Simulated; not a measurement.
# CuAs2: convergence with scf exx energy threshold

Input of the first run (scf exx energy threshold 0.01); the others differ in this setting and in those tied to it:

The input input.yaml:

```yaml
crystal:
  lattice:
    - [-2.133382, 2.133382, 3.033085]
    - [2.133382, -2.133382, 3.033085]
    - [2.133382, 2.133382, -3.033085]
  atoms:
    - { symbol: As, position: [0.25, 0.75, 0.5] }
    - { symbol: As, position: [0.75, 0.25, 0.5] }
    - { symbol: Cu, position: [0.0, 0.0, 0.0] }
hamiltonian:
  xc: hse06
  pseudopotentials: { kind: paw }
kpoints:
  mp_grid: { grid: [5, 5, 5] }
scf:
  occupations: { method: methfessel_paxton, width: 0.05 }
  exx: { energy_threshold: 0.01 }
output:
  forces: true
  stress: true
  eigenvalues: true
```

Potentials or basis: built-in PAW.

Command:

```console
$ dft run input.yaml --threads 2 --pin off --max-ram 5632MiB --backend cpu --events-out ev --progress --plain --runs-dir out
```

The cell comes from a database or a generator and needn't be the stable form of this composition.

Hardware: 2 threads of Arm Neoverse V2 (shared host).

| scf exx energy threshold | energy less the tightest run, at zero smearing (meV/atom) | SCF cycles | CPU time (s) | peak memory (GiB) |
| --- | --- | --- | --- | --- |
| 0.01 | 0.00 | 25 | 50 | 1.3 |
| 0.001 | 0.00 | 25 | 50 | 1.4 |
| 0.0001 | 0.00 | 25 | 50 | 1.4 |
| 1e-05 | 0.00 | 26 | 52 | 1.4 |
| 1e-06 | 0.00 | 29 | 57 | 1.4 |
| 1e-07 | 0.00 | 32 | 59 | 1.4 |

Against the tightest run, the energy stays within 1 meV/atom from 0.01 on. The tightest run that finished is the yardstick and may itself not be fully converged.

Caveat, for the tightest run too: the k mesh is coarse (spacing up to 0.42 Å⁻¹), so the values aren't converged, least of all with exact exchange.
